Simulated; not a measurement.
# TlF: Wannier inputs, tried as typed

Aim: run 1 Wannier input for TlF as typed, and read from each log whether it ends well.

Computed with an electronic-structure code (plane waves, PAW; settings as the input shows, unless a step's input says otherwise).

2 further runs of the same task are left out: 2 that didn't finish. Runs told in other sessions of the task aren't counted.

**1. The structure to begin with**

The structure is tetragonal, space group P4/nmm (No. 129). Conventional cell: a = 3.642 Å, b = 3.642 Å, c = 6.124 Å, α = 90.00°, β = 90.00°, γ = 90.00°. Tl (site symmetry 4mm) has 5 F at 2.42 to 2.69 Å in its first shell of neighbours. Around F (site symmetry 4mm) lie 5 Tl at 2.42 to 2.69 Å.

As a file:

```cif
data_structure
_symmetry_space_group_name_H-M 'P4/nmm:1'
_symmetry_Int_Tables_number 129
_cell_length_a 3.6419
_cell_length_b 3.6419
_cell_length_c 6.1244
_cell_angle_alpha 90.000
_cell_angle_beta 90.000
_cell_angle_gamma 90.000
_cell_volume 81.23
loop_
_atom_site_label
_atom_site_type_symbol
_atom_site_symmetry_multiplicity
_atom_site_Wyckoff_symbol
_atom_site_fract_x
_atom_site_fract_y
_atom_site_fract_z
_atom_site_occupancy
Tl1 Tl 2 c 0.50000 0.00000 0.26082 1
F1 F 2 c 0.50000 0.00000 0.86563 1
```

Cell and atoms come from an earlier r2SCAN+rVV10 relaxation. No run includes spin-orbit coupling, which matters for Tl.

**2. Input 1**

Input file input.yaml:

```yaml
crystal:
  lattice:
    - [3.6419470903, 0.0, 0.0]
    - [0.0, 3.6419470903, 0.0]
    - [0.0, 0.0, 6.1244127297]
  atoms:
    - { symbol: Tl, position: [0.5, 0.0, 0.2608240332] }
    - { symbol: Tl, position: [0.0, 0.5, 0.7391759668] }
    - { symbol: F, position: [0.5, 0.0, 0.8656285914] }
    - { symbol: F, position: [0.0, 0.5, 0.1343714086] }
kpoints:
  mp_grid: { grid: [6, 6, 4] }
  band_path:
    path:
      - [[0.0, 0.0, 0.0], [3.018812147415e-51, 0.5, 0.0], [0.5, 0.5, 0.0], [0.0, 0.0, 0.0], [0.0, 0.0, 0.5], [3.018812147415e-51, 0.5, 0.5], [0.5, 0.5, 0.5], [0.0, 0.0, 0.5]]
      - [[3.018812147415e-51, 0.5, 0.0], [3.018812147415e-51, 0.5, 0.5]]
      - [[0.5, 0.5, 0.0], [0.5, 0.5, 0.5]]
    npoints: 10
hamiltonian:
  xc: pbe
scf:
  occupations: { method: fixed }
  n_extra_bands: 14
output:
  forces: false
  stress: false
  eigenvalues: true
  wannier:
    kmesh: [4, 4, 4]
    projections: [{ species: Tl, l: f }]
    minimise: true
    write_hr: true
    conv_tol: 1.0e-08
    max_iter: 1000
    disentanglement: { window: [-4.23, 20.83], frozen_window: [2.77, 9.63] }
```

Run with:

```console
> dft run input.yaml --threads 4 --pin off --max-ram 3686MiB --backend cpu --events-out ev --progress --plain --runs-dir out
```

What it wrote:

```text
Error: inconsistent input (output.wannier.projections): output.wannier: the Tl pseudopotential carries no l=3 pseudo-atomic shell — pick an l its table provides
```

Run time: 0.05 s. Hardware: 4 threads of Arm Neoverse V1, shared host; peak memory 0.075 GiB.

Diagnosis: The program refused the input. Fix: project on valence shells.

**3. Summary**

| input | settings | ended | fault | time |
| --- | --- | --- | --- | --- |
| 1 | PBE, 14 functions, 4×4×4, window -4.23 to 20.83 eV, frozen 2.77 to 9.63 eV | refused | f orbitals are asked of an element that binds none here | 0.05 s |

In words: 1 refused. No run passed without a fault or warning, so no result is quoted.
